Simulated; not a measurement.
# TaBe3: one candidate structure, part 3 of 3

Aim: relax TaBe3 from this start, structure listed in a database for this formula (R-3m, No. 166), and see where it ends.

DFT PBE, scalar-relativistic, plane waves, PAW. The steps go on from the part before.

## (4) Changed: dispersion d4, occupations.method cold, occupations.width 0.01, chi_scale 0.1

File input.yaml:

```yaml
crystal:
  lattice:
    - [2.2773404016, 1.3148230939, 6.9744572419]
    - [-2.2773404016, 1.3148230939, 6.9744572419]
    - [0.0, -2.6296461878, 6.9744572419]
  atoms:
    - { symbol: Ta, position: [0.8597664633, 0.8597664633, 0.8597664633] }
    - { symbol: Ta, position: [0.1402335367, 0.1402335367, 0.1402335367] }
    - { symbol: Ta, position: [0.0, 0.0, 0.0] }
    - { symbol: Be, position: [0.9252019604, 0.4158317184, 0.4158317184] }
    - { symbol: Be, position: [0.4158317184, 0.4158317184, 0.9252019604] }
    - { symbol: Be, position: [0.4158317184, 0.9252019604, 0.4158317184] }
    - { symbol: Be, position: [0.0747980396, 0.5841682816, 0.5841682816] }
    - { symbol: Be, position: [0.5841682816, 0.5841682816, 0.0747980396] }
    - { symbol: Be, position: [0.5841682816, 0.0747980396, 0.5841682816] }
    - { symbol: Be, position: [0.6654576719, 0.6654576719, 0.6654576719] }
    - { symbol: Be, position: [0.3345423281, 0.3345423281, 0.3345423281] }
    - { symbol: Be, position: [0.5, 0.5, 0.5] }
basis:
  ecutwfc: 420
kpoints:
  mp_grid: { grid: [12, 12, 12] }
hamiltonian:
  xc: pbe
  dispersion: d4
scf:
  occupations: { method: cold, width: 0.01 }
  initial_density: { chi_scale: 0.1 }
output:
  forces: true
  eigenvalues: true
  stress: true
```

The run is started by

```
$ dft run input.yaml --threads 1 --pin off --max-ram 2560MiB --backend cpu --events-out ev --progress --plain --runs-dir out
```

The program printed, shortened:

```text
Warning: RAYON_NUM_THREADS=1 ignored (pool sized by the plan → 1); use --threads N
[...]
Pseudopotentials: kind: paw
Pseudopotential: Ta, paw, valence charge 13, recommended cutoff 420 eV (normal), Ta.paw
Pseudopotential: Be, paw, valence charge 2, recommended cutoff 420 eV (normal), Be.paw
Functional definition: PBE
[...]
Crystal: 12 atoms, lattice volume = 125.302 Å³
[...]
  atom   5  Be     0.00000000    -0.00056339     0.00055443
  atom   6  Be    -0.00048791     0.00028170     0.00055443
  atom   7  Be    -0.00048791    -0.00028170    -0.00055443
  atom   8  Be    -0.00000000     0.00056339    -0.00055443
[...]
--- Stress (GPa, compression-positive) ---
       -2.392998       0.000000       0.000000
        0.000000      -2.392998      -0.000000
        0.000000      -0.000000      -2.559477
  P = ⅓ Tr σ = -2.4485 GPa (-24.485 kbar)
--- Band table (eV; the first three rows and the last of 189) ---
[...]
```

It took 63 s on 1 thread of Arm Neoverse V2, shared host; peak memory 0.84 GiB.

| run | ending | energy change | pressure (GPa) | gap (eV) | force (eV/Å) | cycles | time |
| --- | --- | --- | --- | --- | --- | --- | --- |
| step 3 | converged | 0 | 0.0 | 0.00 | 0.00 | - | 5.3 min |
| variant | converged | -167.0 meV/atom (σ→0) (offset of the dispersion model) | -2.4 | 0.00 | 0.02 | 8 | 63 s |

Changing the dispersion term, smearing and start moves the energy by -167.0 meV/atom (σ→0 values), and the pressure goes from 0.0 to -2.4 GPa.

## (5) Results

This closing draws on all 3 parts. Changes of volume or cell count from the first structure of part 1.

Formation energies count from the elements, computed with the same settings in runs not shown here.

```
                          quantity                                                                        value
               cell (conventional)  a = 4.555 Å, b = 4.555 Å, c = 20.923 Å, α = 90.00°, β = 90.00°, γ = 120.00°
                       space group                                                               R-3m (No. 166)
                            volume                                                                10.44 Å³/atom
                   gap on the mesh                                                                 none (metal)
formation energy from the elements                                                               -0.234 eV/atom
```

In words: The space group stayed R-3m, and from the first guess the volume went from 10.41 to 10.44 Å³/atom. With -0.23 eV/atom it lies under the elements, which doesn't yet make it stable against other compounds of them. The runs treat Ta without spin-orbit coupling.
